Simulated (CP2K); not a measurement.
Runs of CP2K 2026.2 on Si. It takes space group P6/mmm (No. 191, hexagonal). Conventional cell: a = 2.621 Å, b = 2.621 Å, c = 2.466 Å, α = 90.00°, β = 90.00°, γ = 120.00°. Around Si (site symmetry 6/mmm) lie 8 Si at 2.47 to 2.62 Å. This isn't the form of Si at room conditions, which is diamond.

```csv
task,level,potentials or basis,spin,cell,k mesh,smearing,MAX_SCF,k points reduced by the point group,MIXING ALPHA,NBUFFER,NGRIDS,gap on the mesh (eV),pressure (GPa)
density of states,RPBE+D4,POTENTIAL_UZH Si GTH-PBE-q4; TZVP-MOLOPT-PBE-GTH basis,off,cell strained at random at fixed volume,11 × 12 × 11,fermi-dirac 0.05 eV,100,yes,0.4,8,4,none,-6.8
relaxation of the atoms,PBEsol,POTENTIAL_UZH Si GTH-PBE-q4; TZVP-MOLOPT-PBE-GTH basis,off,atoms relaxed from: cell strained at random at fixed volume,12 × 12 × 11,fermi-dirac 0.1 eV,100,-,0.4,8,4,none,1.7
single point,PBE,POTENTIAL_UZH Si GTH-PBE-q4; TZVP-MOLOPT-PBE-GTH basis,off,as given,12 × 12 × 11,gaussian 0.1 eV,100,yes,0.4,8,4,none,(a)
single point,revPBE+D4,POTENTIAL_UZH Si GTH-PBE-q4; TZVP-MOLOPT-PBE-GTH basis,off,as given,12 × 12 × 11,gaussian 0.05 eV,100,yes,0.4,8,4,none,-5.7
relaxation of cell and atoms,LDA,GTH_POTENTIALS Si GTH-PADE-q4; TZVP-MOLOPT-PBE-GTH basis,"collinear, ferromagnetic start",relaxed from: volume scaled by 0.8,12 × 12 × 11,gaussian 0.05 eV,150,-,0.2,10,5,none,0.0
single point,PBEsol,POTENTIAL_UZH Si GTH-PBE-q4; TZVP-MOLOPT-PBE-GTH basis,off,as given,12 × 12 × 11,gaussian 0.05 eV,100,yes,0.4,8,5,none,1.5
```

**Question.** Estimate the missing entries.

**Answer.** (a) 2.4.

Caveats: the basis of atomic orbitals isn't converged, which shifts pressures, moduli and gaps; the potentials were made for another functional, which shifts forces and pressure (some runs); pairwise dispersion overbinds metals, which lowers pressure and volume (some runs); the printed path begins after the first move (some runs).

A gap of «none» marks a metal or a gap under the smearing width.

Cost: 6 timed runs behind this took 44 s to 28 min of wall time each (median 55 s), on one thread of Arm Neoverse V1 or Arm Neoverse V2. For example: PBEsol single point, 44 s; PBE single point, 47 s; revPBE+D4 single point, 52 s; PBEsol relaxation, 59 s; LDA cell relaxation, 28 min. Launch command of the longest: `OMP_NUM_THREADS=1 cp2k.psmp -i si_vcrelax.inp -o si_vcrelax.out`. Each time covers all that its run computed. The hosts were shared with other jobs.
